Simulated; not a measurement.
# Re: stress in a strained cell

Aim: deform Re (zz strain of -1 %) and compute stress, forces and field gradients with LAPW, PAW and all-electron datasets made for the crystal.

Program: an electronic-structure code. Level of theory: DFT PBE, scalar-relativistic. These are calculated values, not measurements.

## Step 1: Starting point

The structure is hexagonal, space group P6_3/mmc (No. 194). The conventional cell has a = 2.603 Å, b = 2.603 Å, c = 4.162 Å, α = 90.00°, β = 90.00°, γ = 120.00°. Around Re (site symmetry -6m2) lie 12 Re at 2.57 to 2.60 Å.

Coordinates:

```
CELL_PARAMETERS angstrom
2.60290 0.00000 0.00000
-1.30145 2.25418 0.00000
0.00000 0.00000 4.16200
ATOMIC_POSITIONS crystal
Re 0.33333 0.66667 0.25000
Re 0.66667 0.33333 0.75000
```

Atoms are numbered in the order of the input: Re1, Re2.

## Step 2: After the deformation

Space group P6_3/mmc before, P6_3/mmc after.

## Step 3: All-electron LAPW

Contents of input.yaml:

```yaml
crystal:
  lattice:
    - [2.6029010724, 0.0, 0.0]
    - [-1.3014505362, 2.2541784522, 0.0]
    - [0.0, 0.0, 4.12038]
  atoms:
    - { symbol: Re, position: [0.3333333333, 0.6666666667, 0.25] }
    - { symbol: Re, position: [0.6666666667, 0.3333333333, 0.75] }
kpoints:
  mp_grid: { grid: [14, 14, 8] }
  band_path:
    path:
      - [0.0, 0.0, 0.0]
      - [0.5, 0.0, 0.0]
      - [0.3333333333, 0.3333333333, 0.0]
      - [0.0, 0.0, 0.0]
      - [0.0, 0.0, 0.5]
      - [0.5, 0.0, 0.5]
      - [0.3333333333, 0.3333333333, 0.5]
      - [0.0, 0.0, 0.5]
      - [0.5, 0.0, 0.5]
    npoints: 5
scf:
  occupations: { method: fermi_dirac, width: 0.05 }
hamiltonian:
  xc: pbe
  pseudopotentials: { kind: all_electron, lapw: { basis_error: 0.00025 } }
output:
  forces: true
  stress: true
  eigenvalues: true
```

The run is started by

```
> dft run input.yaml --threads 1 --pin off --max-ram 3072MiB --backend cpu --events-out ev --progress --plain --runs-dir out
```

Standard output, cut to the lines that bear on the results:

```text
LAPW: plane waves up to 10.160 Å⁻¹, error target 2.5e-4 eV per atom; small_component_spin mean_spin; Re in spheres of 1.275 Å, 45 of its electrons in bands, Dirac shells []
[...]
Pseudopotentials: kind: all_electron
Pseudopotential: Re, LAPW, valence charge 45, Koelling and Harmon's equation, gaussian nucleus
Functional definition: PBE
[...]
Crystal: 2 atoms, lattice volume = 24.176 Å³
Basis set: ecut = 393.28654816510704 eV, 415 PW (Γ), exchange–correlation at level 2
Bands: 54, of which v1, the nominal top of the filled ones, is band 45 counted from 1 (44 counted from 0)
Symmetry: 24 space group operations
Space group: P63/mmc (ITA 194), of the structure as read, at distance tolerance 2.9e-5 Å
k-points: 120 of 1568
[...]
SCF iter   1: F=—  HF=-908304.341980 eV  |F-HF|=—  |Δ(HF+E_count)|=         —  Δρ=3.11e-2  dr2=9.52e-2  ethr=1.05e-4  ⟨swp⟩=3.0  Hψ=40229  notcnv=0
[...]
SCF iter   8: F=-908304.097264 eV  HF=-908304.097264 eV  |F-HF|=1.89e-8  |Δ(HF+E_count)|=   1.68e-7  Δρ=1.71e-5  dr2=5.62e-8  ethr=1.04e-9  ⟨swp⟩=2.0  Hψ=19008  notcnv=0
[...]
NSCF: frozen V_eff on 41 k-points
SCF converged after 8 iterations
Free energy (F): -908304.097264 eV
[...]
E sigma→0 (E₀):  -908304.091493 eV
Entropy (-TS):   -0.011542 eV (-5.771 meV/atom)
Fermi energy:    38.269562 eV
[...]
--- Forces (eV/Å), atoms counted from 1 ---
  atom   1  Re    -0.00000000     0.00000000     0.00000000
  atom   2  Re     0.00000000    -0.00000000     0.00000000
[...]
--- Stress (GPa, compression-positive) ---
      116.644508       0.000000       0.000000
       -0.000000     116.644508       0.000000
        0.000000       0.000000     133.939527
  P = ⅓ Tr σ = 122.4095 GPa (1224.095 kbar)
--- Band table (eV; the first three rows and the last of 120) ---
[...]
```

It took 57 s on 1 thread of Intel Xeon Platinum 8488C (Sapphire Rapids), shared host; peak memory 0.78 GiB.

This run gives: pressure 122.41 GPa; no gap.

## Step 4: Frozen-core PAW

Contents of input.yaml:

```yaml
crystal:
  lattice:
    - [2.6029010724, 0.0, 0.0]
    - [-1.3014505362, 2.2541784522, 0.0]
    - [0.0, 0.0, 4.12038]
  atoms:
    - { symbol: Re, position: [0.3333333333, 0.6666666667, 0.25] }
    - { symbol: Re, position: [0.6666666667, 0.3333333333, 0.75] }
kpoints:
  mp_grid: { grid: [14, 14, 8] }
scf:
  occupations: { method: fermi_dirac, width: 0.05 }
hamiltonian:
  xc: pbe
  pseudopotentials: { kind: paw }
output:
  forces: true
  stress: true
  eigenvalues: true
  efg: { contact_densities: true }
  write_density: true
  write_potential: true
  elf: true
  volumetric_format: npy
```

The run is started by

```
> dft run input.yaml --threads 1 --pin off --max-ram 3072MiB --backend cpu --events-out ev --progress --plain --runs-dir out
```

Standard output:

```text
Re: output.efg is read without spin–orbit coupling, which moves field gradients at and beside such atoms by some per cent and up to a factor of two; PAW files take it under magnetization.noncollinear and magnetization.spin_orbit
Engine: dft
Pseudopotentials: kind: paw
Pseudopotential: Re, paw, valence charge 15, recommended cutoff 420 eV (normal)
[... 1 set-up line as earlier in the session ...]
  parameter kappa = 0.804
  parameter beta = 0.06672455060314922
  exchange = pbe_x(kappa = kappa, mu = beta*pi^2/3)
  correlation = pbe_c(beta = beta)
Crystal: 2 atoms, lattice volume = 24.176 Å³
Basis set: ecut = 420 eV, 463 PW (Γ), exchange–correlation on 36×36×60 points (8 copies of the dense FFT grid, shifted against one another)
Bands: 19, of which v1, the nominal top of the filled ones, is band 15 counted from 1 (14 counted from 0)
[... 2 set-up lines as earlier in the session ...]
k-points: 120 of 1568
Non-local potential: Re, projectors of the file, l = 0: 3, l = 1: 2, l = 2: 2, l = 3: 1
PAW form: soft (Blöchl's): semilocal exchange-correlation on the pseudo side does not see the compensation charge
PAW one-centre angular grid: Re, 590 points (default); XC on 64 Gauss nodes
Initial density: superposition of atomic densities (neutral atoms: chi_scale 0, normalization atom), corrected by the library's trained network
Initial wavefunctions: pseudopotential atomic-orbital guess
Functional: x = pbe(κ = 0.804, μ = 0.2195149727645171), c = pbe(β = 0.06672455060314922)
SCF iter   1: F=—  HF=-21734.320160 eV  |F-HF|=—  |Δ(HF+E_count)|=         —  Δρ=9.18e-3  dr2=5.90e-3  ethr=1.77e-3  ⟨swp⟩=5.7  Hψ=10893  notcnv=0
preconditioner: auto → none  [metal: Δε(μ)=0.021 eV  Ē_g=7.744 eV  σ=0.050 eV  W_gap=0.11  n_scr=8 (ndim 8)  ℏωp=28.3 eV  f_vac=0.000  D(μ)=1.40/eV (n_scr^D=22)  sad-step TF]
SCF iter   2: F=—  HF=-21734.321844 eV  |F-HF|=—  |Δ(HF+E_count)|=   1.68e-3  Δρ=5.42e-3  dr2=2.21e-3  ethr=1.97e-5  ⟨swp⟩=1.2  Hψ=3284  notcnv=0
SCF iter   3: F=—  HF=-21734.322698 eV  |F-HF|=—  |Δ(HF+E_count)|=   8.54e-4  Δρ=3.96e-4  dr2=2.29e-5  ethr=7.36e-6  ⟨swp⟩=2.0  Hψ=3103  notcnv=0
SCF iter   4: F=—  HF=-21734.322685 eV  |F-HF|=—  |Δ(HF+E_count)|=   1.22e-5  Δρ=1.18e-4  dr2=8.15e-7  ethr=7.62e-8  ⟨swp⟩=2.0  Hψ=3851  notcnv=0
iter 5 did not close the SCF: its close was put off for the readings that it lacked (scf_convergence_deferred on its scf_iter line)
SCF iter   5: F=-21734.322686 eV  HF=-21734.322686 eV  |F-HF|=2.60e-9  |Δ(HF+E_count)|=   8.65e-7  Δρ=8.03e-6  dr2=7.70e-9  ethr=2.72e-9  ⟨swp⟩=1.8  Hψ=3092  notcnv=0
SCF iter   6: F=-21734.322686 eV  HF=-21734.322686 eV  |F-HF|=6.55e-11  |Δ(HF+E_count)|=  1.20e-10  Δρ=1.25e-6  dr2=1.70e-10  ethr=2.57e-11  ⟨swp⟩=5.2  Hψ=12812  notcnv=0
SCF 1 converged in 6 iterations: F = -21734.322686 eV  dr2 = 1.70e-10
SCF converged after 6 iterations
Free energy (F): -21734.322686 eV
Harris-Foulkes:  -21734.322686 eV  (|F-HF|=6.55e-11)
Internal energy: -21734.311153 eV  (E = F + TS)
E sigma→0 (E₀):  -21734.316919 eV
Entropy (-TS):   -0.011534 eV (-5.767 meV/atom)
Fermi energy:    29.967832 eV
--- Per-component energies (eV) ---
  E_band       = 27.261531
  E_kinetic    = 1113.958843
  E_local      = -1188.638177  (includes V_loc(G=0)·N_el)
  E_nonlocal   = 97.115563
  E_hartree    = 458.122015
  E_xc         = -817.985092
  E_vxc        = -621.207417  (∫ρ·V_xc dr)
  E_paw        = -17320.177981  (= ΣΔE_a)
  E_vpaw       = -290.210902  (= ΣTr[D̂ρ^β])
  E_aug_tail   = -0.000142  (compensation charges beyond the density's cutoff)
  E_ewald      = -4076.706182
  E_smearing   = -0.011534  (= −TS)
  E_closure    = -0.000000  (closes the sum)
  Σ components = -21734.322686   (vs F -21734.322686, Δ=0.00e0)
--- Forces (eV/Å), atoms counted from 1 ---
  atom   1  Re    -0.00000000     0.00000000     0.00000000
  atom   2  Re     0.00000000    -0.00000000     0.00000000
  max |Σ_I F_I| component: 0.00e0 eV/Å
--- Stress (GPa, compression-positive) ---
      117.021536      -0.000000       0.000000
       -0.000000     117.021536       0.000000
        0.000000       0.000000     134.346663
  P = ⅓ Tr σ = 122.7966 GPa (1227.966 kbar)
--- PAW observables at the nuclei: V_zz in 10²¹ V/m², potentials from the cell's mean, atoms counted from 1 ---
  atom   1  Re V_zz =   -10.067828   η = 0.0000   by run symmetry: allowed
            electrostatic potential = -15152.592654 V   contact ρ = 9543616.703162 e/Å³
  atom   2  Re V_zz =   -10.067828   η = 0.0000   by run symmetry: allowed
            electrostatic potential = -15152.592654 V   contact ρ = 9543616.703162 e/Å³
--- Band table (eV; the first three rows and the last of 120) ---
  k-point 0: bands = ["-49.7293", "-49.4128", "-12.9813", "-10.9880", "-10.9880", "-10.6332", "-10.6332", "-10.5132", "18.8871", "21.8100", "27.7258", "27.7258", "28.1188", "28.9445", "28.9445", "29.8927", "29.8927", "31.5913", "34.2523"]
  k-point 1: bands = ["-49.7175", "-49.4251", "-12.8967", "-10.9749", "-10.9749", "-10.6471", "-10.6471", "-10.6185", "19.1357", "21.8735", "27.5843", "27.5843", "27.9600", "28.7636", "28.7636", "30.2802", "30.2802", "30.9407", "34.3360"]
  k-point 2: bands = ["-49.6838", "-49.4600", "-12.6523", "-10.9370", "-10.9370", "-10.9125", "-10.6861", "-10.6861", "19.8281", "22.0130", "27.3850", "27.3850", "27.5657", "28.3368", "28.3368", "29.4871", "31.1861", "31.1861", "34.3980"]
  k-point 119: bands = ["-49.3873", "-49.3873", "-12.5214", "-12.5214", "-11.9170", "-11.9170", "-10.9454", "-10.9454", "23.9847", "23.9847", "25.3744", "25.3744", "27.4946", "27.4946", "30.0363", "30.0363", "34.2810", "34.2810", "41.5735"]
```

It took 3.6 s on 1 thread of Intel Xeon Platinum 8488C (Sapphire Rapids), shared host; peak memory 0.44 GiB.

This run gives: pressure 122.80 GPa; no gap; Vzz Re1 -10.07 (η = 0.00) (10²¹ V/m²).

Density in a lattice plane of the grid's cell (edges 2.60 and 4.12 Å, at 0.333 of the third edge), which holds Re.

Ten even steps from ' ' (0.43 e/Å³) to '@' (6.92 e/Å³):
```
                  ..........    
              ..::--======--..  
            ..--++##%%%%##**--..
..          ::==##@@@@@@@@%%++--
..        ..::++%%@@@@@@@@%%**--
..          ::==##@@@@@@@@%%++--
            ..--++##%%%%##**--..
              ..::====++==--..  
                ............    
                                
                                
                                
  ........                      
....::::::..                    
..::::::::....                  
....::::::..                    
  ........                      
                                
                                
                                
```
Columns run along the first of these edges and rows up along the second, over one cell in 16 and 20 even steps from the bottom left corner. Atoms in the plane (fractional): Re at (0.67, 0.75).

ELF in the same plane.

Ten even steps from '0' (0.24) to '9' (0.72):
```
1222211012332100
0122101257887631
1022112699999974
2011114898657996
2111125996325897
2011114898557996
1122112699999974
0122111357887641
1222211113333210
2111112111111111
1000011222222222
0000001233443321
1222211112333210
2345431001222100
2455532001221000
2345431001222100
1122211113333210
0000001233444321
1000012232222322
2111122110000012
```
Columns run along the first of these edges and rows up along the second, over one cell in 16 and 20 even steps from the bottom left corner. Atoms in the plane (fractional): Re at (0.67, 0.75).

Both are smooth fields of the valence electrons: close to the nuclei they are not physical.

Outside the cores ELF peaks at 0.47 between the atoms, 1.5 Å from Re.

## Step 5: All-electron PAW on datasets made for the crystal

Edit input.yaml of step 4 so:

```diff
@@ -14,3 +14,3 @@
   xc: pbe
-  pseudopotentials: { kind: paw }
+  pseudopotentials: { kind: all_electron, datasets: crystal }
 output:
@@ -20,5 +20 @@
   efg: { contact_densities: true }
-  write_density: true
-  write_potential: true
-  elf: true
-  volumetric_format: npy
```

The run is started by

```
> dft run input.yaml --threads 1 --pin off --max-ram 3072MiB --backend cpu --events-out ev --progress --plain --runs-dir out
```

Standard output, cut to the lines that bear on the results:

```text
[...]
band count auto-derived: 21 (N_el = 30.0; filled up to band 15; 19 by the electrons, moments and atoms)
Re: output.efg is read without spin–orbit coupling, which moves field gradients at and beside such atoms by some per cent and up to a factor of two; PAW files take it under magnetization.noncollinear and magnetization.spin_orbit
[...]
[... 1 set-up line as earlier in the session ...]
Pseudopotential: Re, paw, valence charge 29, recommended cutoff 320 eV (normal), Koelling and Harmon's equation, gaussian nucleus
[... 1 set-up line as earlier in the session ...]
[...]
Crystal: 2 atoms, lattice volume = 24.176 Å³
Basis set: ecut = 320 eV, 313 PW (Γ), exchange–correlation on 32×32×50 points (8 copies of the dense FFT grid, shifted against one another)
Bands: 21, of which v1, the nominal top of the filled ones, is band 15 counted from 1 (14 counted from 0)
[... 1 set-up line as earlier in the session ...]
[...]
--- Stress (GPa, compression-positive) ---
      116.649075      -0.000000       0.000000
        0.000000     116.649075       0.000000
        0.000000       0.000000     133.941908
  P = ⅓ Tr σ = 122.4134 GPa (1224.134 kbar)
  It holds what live shells' own plane waves past their cutoff add
--- PAW observables at the nuclei: V_zz in 10²¹ V/m², potentials from the cell's mean, atoms counted from 1 ---
  atom   1  Re V_zz =    -9.843028   η = 0.0000   by run symmetry: allowed
            electrostatic potential = -15152.075769 V   contact ρ = 9538722.439190 e/Å³
  atom   2  Re V_zz =    -9.843028   η = 0.0000   by run symmetry: allowed
            electrostatic potential = -15152.075769 V   contact ρ = 9538722.439190 e/Å³
--- Band table (eV; the first three rows and the last of 120) ---
  k-point 0: bands = ["-41.4784", "-41.1630", "-4.7080", "-2.7248", "-2.7248", "-2.3664", "-2.3664", "-2.2465", "27.1939", "30.1200", "36.0298", "36.0298", "36.4226", "37.2468", "37.2468", "38.1943", "38.1943", "39.8942", "42.5485"]
[...]
```

It took 27 s on 1 thread of Intel Xeon Platinum 8488C (Sapphire Rapids), shared host; peak memory 0.94 GiB.

In short: pressure 122.41 GPa; no gap; Vzz Re1 -9.84 (η = 0.00) (10²¹ V/m²).

## Step 6: Stress and forces compared

Stress (GPa, compression positive):

```
          method      xx      yy      zz    yz    xz    xy
            LAPW  116.64  116.64  133.94  0.00  0.00  0.00
             PAW  117.02  117.02  134.35  0.00  0.00  0.00
crystal datasets  116.65  116.65  133.94  0.00  0.00  0.00
```

```
          method  pressure (GPa)  Vzz Re1 (10²¹ V/m²)  SCF cycles, all passes
            LAPW          122.41                    –                       8
             PAW          122.80               -10.07                       6
crystal datasets          122.41                -9.84                       8
```

## Step 7: Summary of results

```
                                 quantity                                                 value
                                 pressure  LAPW 122.41, PAW 122.80, crystal datasets 122.41 GPa
largest shear or deviatoric stress (LAPW)                                             11.53 GPa
```

The largest part of the stress beyond the pressure is 11.53 GPa in size, in the zz component; the atoms are carried along and not relaxed. No run of the undeformed cell stands beside it, so the pressure holds what the given cell had before the change. PAW: stress within 0.41 GPa of LAPW. Crystal datasets: stress within 0.01 GPa of LAPW. Spin-orbit coupling is left out, though the cell holds Re; in elements this heavy it can shift bands and gaps by tenths of an eV.
